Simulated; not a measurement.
A run of the program:

Contents of input.yaml:

```yaml
crystal:
  lattice:
    - [3.863548, 0.0, 0.0]
    - [0.0, 3.863548, 0.0]
    - [0.0, 0.0, 3.863548]
  atoms:
    - { symbol: Re, position: [0.514178, 0.510166, 0.004545], spin: 1.0 }
    - { symbol: Re, position: [0.501606, 0.003168, 0.49579], spin: 1.0 }
    - { symbol: Re, position: [-0.002921, 0.491088, 0.492885], spin: 1.0 }
    - { symbol: Cr, position: [0.017586, -0.000821, -0.005723], spin: 3.0 }
hamiltonian:
  xc: pbe
  pseudopotentials: { kind: paw }
magnetization:
  spin_polarized: true
kpoints:
  mp_grid: { grid: [7, 7, 7] }
scf:
  occupations: { method: fermi_dirac, width: 0.05 }
output:
  forces: true
  stress: true
  eigenvalues: true
```

Potentials or basis: built-in PAW.

The run is started by

```bash
$ dft run input.yaml --threads 2 --pin off --max-ram 5120MiB --backend cpu --events-out ev --progress --plain --runs-dir out
```

Hardware: 2 threads of Arm Neoverse V1 (shared host).

Problem. Estimate the wall time of this run.

Solution. It took 2.7 min on 2 threads of Arm Neoverse V1, on a shared host, peak memory 0.93 GiB. Counts: scf iterations 36, plane waves 1141, k points 172, bands 39.
